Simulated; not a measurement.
# SiGeHO+ (quintet): correlated methods under varied settings, part 2 of 2

Gaussian basis; the settings change from run to run.

### 6 BCCD on UHF/cc-pVDZ

File in.yaml:

```yaml
crystal:
  periodic: [false, false, false]
  atoms:
    - {symbol: Ge, position_ang: [0.000000, -0.086975, 1.033304]}
    - {symbol: Si, position_ang: [0.000000, 0.623522, -1.256992]}
    - {symbol: O, position_ang: [0.000000, -0.667282, -2.281334]}
    - {symbol: H, position_ang: [0.000000, -0.513860, -3.230336]}
basis:
  gaussian: {orbitals: cc-pVDZ}
total_charge: 1
magnetization: {spin_polarized: true, initial_magnetization: 4}
correlation: {method: bccd, electrons: outside_noble_gas}
accuracy: high
```

Command:

```console
$ dft run in.yaml --threads 1 --pin off --events-out ev --progress --plain --max-ram 2393MiB
```

Log:

```text
Functional definition: HF
  name "HF"
  cite "Fock, Z. Phys. 61, 126 (1930) doi:10.1007/BF01340294"
  parent pbe
  exchange = exact_x
  correlation = 0
1294 factors; integrals over basis functions are off by at most 4.4e-9 eV
mean field evaluation 1: about -66369.7045 eV, gradient 4.2e1 eV
mean field evaluation 2: about -66369.7671 eV, gradient 4.2e1 eV
mean field evaluation 4: about -66378.0565 eV, gradient 4.2e0 eV
mean field evaluation 8: about -66378.4059 eV, gradient 5.1e-1 eV
mean field evaluation 16: about -66378.4439 eV, gradient 6.6e-4 eV
mean field evaluation 32: about -66378.4216 eV, gradient 2.5e-1 eV
mean field evaluation 64: about -66378.4439 eV, gradient 3.4e-8 eV
mean field evaluation 96: about -66376.3175 eV, gradient 2.4e-1 eV
mean field evaluation 128: about -66377.0838 eV, gradient 4.3e0 eV
mean field evaluation 160: about -66375.4670 eV, gradient 4.7e-5 eV
mean field evaluation 192: about -66374.2850 eV, gradient 4.9e0 eV
mean field evaluation 224: about -66375.9234 eV, gradient 2.6e0 eV
mean field evaluation 256: about -66375.4667 eV, gradient 4.3e-2 eV
mean field evaluation 288: about -66377.1785 eV, gradient 1.9e-3 eV
mean field evaluation 320: about -66375.9010 eV, gradient 5.4e-1 eV
mean field evaluation 352: about -66375.4939 eV, gradient 6.5e-3 eV
mean field evaluation 384: about -66376.2698 eV, gradient 6.1e-1 eV
mean field evaluation 416: about -66375.4669 eV, gradient 8.9e-3 eV
mean field evaluation 448: about -66373.7021 eV, gradient 7.6e-4 eV
mean field evaluation 480: about -66372.5320 eV, gradient 2.2e-1 eV
mean field evaluation 512: about -66372.2625 eV, gradient 7.7e0 eV
mean field evaluation 544: about -66372.2969 eV, gradient 8.5e0 eV
mean field evaluation 576: about -66372.0371 eV, gradient 6.3e-2 eV
mean field evaluation 608: about -66371.7641 eV, gradient 3.0e-2 eV
mean field evaluation 640: about -66370.6762 eV, gradient 9.6e-2 eV
mean field evaluation 672: about -66371.0184 eV, gradient 2.2e0 eV
mean field evaluation 704: about -66370.1425 eV, gradient 1.0e1 eV
mean field evaluation 736: about -66378.4408 eV, gradient 1.4e-1 eV
mean field evaluation 768: about -66376.1396 eV, gradient 1.4e1 eV
mean field evaluation 800: about -66375.8480 eV, gradient 3.1e-1 eV
mean field evaluation 832: about -66373.7111 eV, gradient 1.4e-1 eV
mean field evaluation 864: about -66378.4128 eV, gradient 4.9e-1 eV
mean field evaluation 896: about -66376.3221 eV, gradient 9.1e-3 eV
mean field evaluation 928: about -66375.5475 eV, gradient 1.5e0 eV
mean field evaluation 960: about -66375.8503 eV, gradient 2.5e-3 eV
mean field evaluation 992: about -66373.7067 eV, gradient 6.5e-1 eV
mean field evaluation 1024: about -66374.1116 eV, gradient 5.3e0 eV
mean field -66378.44389206 eV, -2439.3628201079 hartree, gradient 1.4e-8 eV, S^2 6.007427; 14 other end points of the search recorded, 0 dependent functions left out
determinant -66378.44389206 eV, -2439.3628201079 hartree, with singles and doubles -66386.89798963 eV, -2439.6735024634 hartree
determinant -66377.17846641 eV, -2439.3163165730 hartree, with singles and doubles -66385.21415028 eV, -2439.6116225085 hartree
determinant -66376.32213253 eV, -2439.2848468835 hartree, with singles and doubles -66384.33682502 eV, -2439.5793814000 hartree
determinant -66375.85029122 eV, -2439.2675070351 hartree, with singles and doubles -66383.95326608 eV, -2439.5652858689 hartree
determinant -66375.49389802 eV, -2439.2544098266 hartree, with singles and doubles -66384.22533642 eV, -2439.5752842694 hartree
determinant -66375.46695629 eV, -2439.2534197361 hartree, with singles and doubles -66383.13082709 eV, -2439.5350617934 hartree
20 core orbitals not correlated: weight in the atoms' cores, before any rotation towards them, 1.000 or more for the frozen orbitals, at most 0.000 for the correlated occupied ones
reference -66378.44389206 eV, -2439.3628201079 hartree; 9, 5 occupied and 35, 39 virtual orbitals, 1294 factors
second order -7.79501012 eV of doubles, -0.00000000 eV of singles
cycle   1  -8.42103852 eV  change    3.3e-2 eV  update   2.1e-2
cycle   2  -8.42614947 eV  change   -5.1e-3 eV  update   9.4e-3
cycle   3  -8.42720615 eV  change   -1.1e-3 eV  update   7.0e-3
cycle   4  -8.42294298 eV  change    4.3e-3 eV  update   4.8e-3
cycle   5  -8.42744888 eV  change   -4.5e-3 eV  update   2.7e-3
cycle   6  -8.42706651 eV  change    3.8e-4 eV  update   1.0e-3
cycle   7  -8.42674330 eV  change    3.2e-4 eV  update   3.7e-4
cycle   8  -8.42686914 eV  change   -1.3e-4 eV  update   1.5e-4
cycle   9  -8.42683241 eV  change    3.7e-5 eV  update   6.3e-5
cycle  10  -8.42681248 eV  change    2.0e-5 eV  update   2.9e-5
cycle  11  -8.42681631 eV  change   -3.8e-6 eV  update   1.4e-5
cycle  12  -8.42681983 eV  change   -3.5e-6 eV  update   7.0e-6
cycle  13  -8.42682176 eV  change   -1.9e-6 eV  update   2.8e-6
cycle  14  -8.42682257 eV  change   -8.1e-7 eV  update   1.4e-6
cycle  15  -8.42682236 eV  change    2.2e-7 eV  update   5.6e-7
cycle  16  -8.42682259 eV  change   -2.4e-7 eV  update   3.1e-7
cycle  17  -8.42682258 eV  change    8.8e-9 eV  update   1.5e-7
cycle  18  -8.42682259 eV  change   -8.0e-9 eV  update   8.2e-8
cycle  19  -8.42682257 eV  change    1.9e-8 eV  update   4.7e-8
cycle  20  -8.42682283 eV  change   -2.5e-7 eV  update   1.1e-7
cycle  21  -8.42682285 eV  change   -1.8e-8 eV  update   5.1e-8
cycle  22  -8.42682286 eV  change   -1.1e-8 eV  update   3.4e-8
cycle  23  -8.42682285 eV  change    5.0e-9 eV  update   2.3e-8
cycle  24  -8.42682285 eV  change    2.5e-9 eV  update   1.2e-8
cycle  25  -8.42682285 eV  change    2.5e-9 eV  update   6.4e-9
cycle  26  -8.42682285 eV  change   -2.1e-9 eV  update   2.8e-9
cycle  27  -8.42682285 eV  change   8.6e-10 eV  update   1.2e-9
Total energy: -66386.87071490 eV, -2439.6725001356 hartree
```

Wall time 34 s (1 thread of Arm Neoverse V2, shared host); peak memory 0.28 GiB.

From the report: ⟨S²⟩ of the determinant 6.007 (pure quintet: 6.00); correlation -8.4268 eV; largest double amplitude 0.10.

### 7 BCCD/cc-pVDZ

Edit in.yaml of step 6 so:

```diff
@@ -10,4 +10,5 @@
 total_charge: 1
-magnetization: {spin_polarized: true, initial_magnetization: 4}
+magnetization: {spin_polarized: false, initial_magnetization: 4}
+hamiltonian: {xc: {name: PBE0}}
 correlation: {method: bccd, electrons: outside_noble_gas}
-accuracy: high
+output: {forces: true}
```

Launched as before.

Log:

```text
Functional definition: PBE0
  name "PBE0"
  cite "Adamo & Barone, J. Chem. Phys. 110, 6158 (1999) doi:10.1063/1.478522"
  cite "Perdew, Burke & Ernzerhof, Phys. Rev. Lett. 77, 3865 (1996) doi:10.1103/PhysRevLett.77.3865"
  parent pbe
  parameter a = 0.25
  parameter kappa = 0.804
  parameter beta = 0.06672455060314922
  exchange = (1 - a)*pbe_x(kappa = kappa, mu = beta*pi^2/3) + a*exact_x
  correlation = pbe_c(beta = beta)
685 factors; integrals over basis functions are off by at most 1.4e-3 eV
mean field evaluation 1: about -66417.8710 eV, gradient 8.3e1 eV
mean field evaluation 2: about -66417.9801 eV, gradient 8.3e1 eV
mean field evaluation 4: about -66414.5664 eV, gradient 5.8e1 eV
mean field evaluation 8: about -66434.0175 eV, gradient 1.3e0 eV
mean field evaluation 16: about -66434.0478 eV, gradient 2.0e-3 eV
mean field evaluation 32: about -66390.6589 eV, gradient 4.0e1 eV
mean field -66434.04777507 eV, -2441.4062251188 hartree, gradient 7.2e-6 eV, S^2 6.000000; 0 other end points of the search recorded, 0 dependent functions left out
mean field evaluation 64: about -66378.4437 eV, gradient 1.8e-2 eV
mean field evaluation 96: about -66378.4433 eV, gradient 1.2e-1 eV
mean field evaluation 128: about -66371.8693 eV, gradient 1.8e1 eV
mean field evaluation 160: about -66377.1532 eV, gradient 8.2e-1 eV
20 core orbitals not correlated: weight in the atoms' cores, before any rotation towards them, 1.000 or more for the frozen orbitals, at most 0.000 for the correlated occupied ones
reference -66377.63757165 eV, -2439.3331883794 hartree; 9, 5 occupied and 35, 39 virtual orbitals, 685 factors
second order -8.51942808 eV of doubles, -0.38897341 eV of singles
cycle   1  -8.65295611 eV  change    2.4e-1 eV  update   1.2e-1
cycle   2  -8.93952224 eV  change   -2.9e-1 eV  update   6.0e-2
cycle   3  -9.03516182 eV  change   -9.6e-2 eV  update   1.9e-2
cycle   4  -9.04660412 eV  change   -1.1e-2 eV  update   9.5e-3
cycle   5  -9.04536309 eV  change    1.2e-3 eV  update   6.6e-3
cycle   6  -9.04487651 eV  change    4.9e-4 eV  update   4.2e-3
cycle   7  -9.04155549 eV  change    3.3e-3 eV  update   2.1e-3
cycle   8  -9.04149087 eV  change    6.5e-5 eV  update   8.2e-4
cycle   9  -9.04176809 eV  change   -2.8e-4 eV  update   3.2e-4
cycle  10  -9.04175150 eV  change    1.7e-5 eV  update   1.2e-4
cycle  11  -9.04172375 eV  change    2.8e-5 eV  update   5.6e-5
cycle  12  -9.04174286 eV  change   -1.9e-5 eV  update   2.8e-5
cycle  13  -9.04173911 eV  change    3.7e-6 eV  update   1.2e-5
cycle  14  -9.04174787 eV  change   -8.8e-6 eV  update   5.4e-6
cycle  15  -9.04174737 eV  change    5.0e-7 eV  update   2.1e-6
cycle  16  -9.04174677 eV  change    6.0e-7 eV  update   9.9e-7
the calculation of the forces begins
Total energy: -66386.67931842 eV, -2439.6654664446 hartree
Atom 0 at     0.000000    -0.086975     1.033304 Å, force     0.000000     0.390546    -0.900664 eV/Å
Atom 1 at     0.000000     0.623522    -1.256992 Å, force    -0.000000    -0.326288     1.178035 eV/Å
Atom 2 at     0.000000    -0.667282    -2.281334 Å, force    -0.000000    -0.139634     0.434363 eV/Å
Atom 3 at     0.000000    -0.513860    -3.230336 Å, force     0.000000     0.075376    -0.711734 eV/Å
Dipole moment:     0.000000     0.378469    -0.579339 e Å
```

Wall time 18 s (1 thread of Arm Neoverse V2, shared host); peak memory 0.27 GiB.

From the report: correlation -9.0417 eV; largest double amplitude 0.10.

### 8 The runs in one table

| level | correlated | functions | energy (eV) | time |
| --- | --- | --- | --- | --- |
| CCSD(T) on UHF/STO-3G (beside a point charge) | all | 33 | -65618.8239 | 1.5 s |
| MP2 on UHF/STO-3G | outside noble gas | 33 | -65621.8457 | 1.4 s |
| CCSDT(Q)/B on UHF/STO-3G | outside noble gas | 33 | -65622.7103 | 7.5 s |
| BCCD on ROHF/cc-pVDZ | outside noble gas | 64 | -66386.8521 | 24 s |
| BCCD on UHF/cc-pVDZ | outside noble gas | 64 | -66386.8707 | 34 s |
| BCCD/cc-pVDZ (on PBE0 orbitals) | outside noble gas | 64 | -66386.6793 | 18 s |

### 9 Results

The summary covers parts 1 to 2.

| quantity | value |
| --- | --- |
| runs | 6 |
| quickest | MP2 on UHF/STO-3G, 1.4 s |
| slowest | BCCD on UHF/cc-pVDZ, 34 s |

What this shows: Total energies in different bases, with other cores or another treatment of relativity can't be set against each other. BCCD on UHF/cc-pVDZ took 25 times as long as MP2 on UHF/STO-3G; the jobs differ in more than the method.
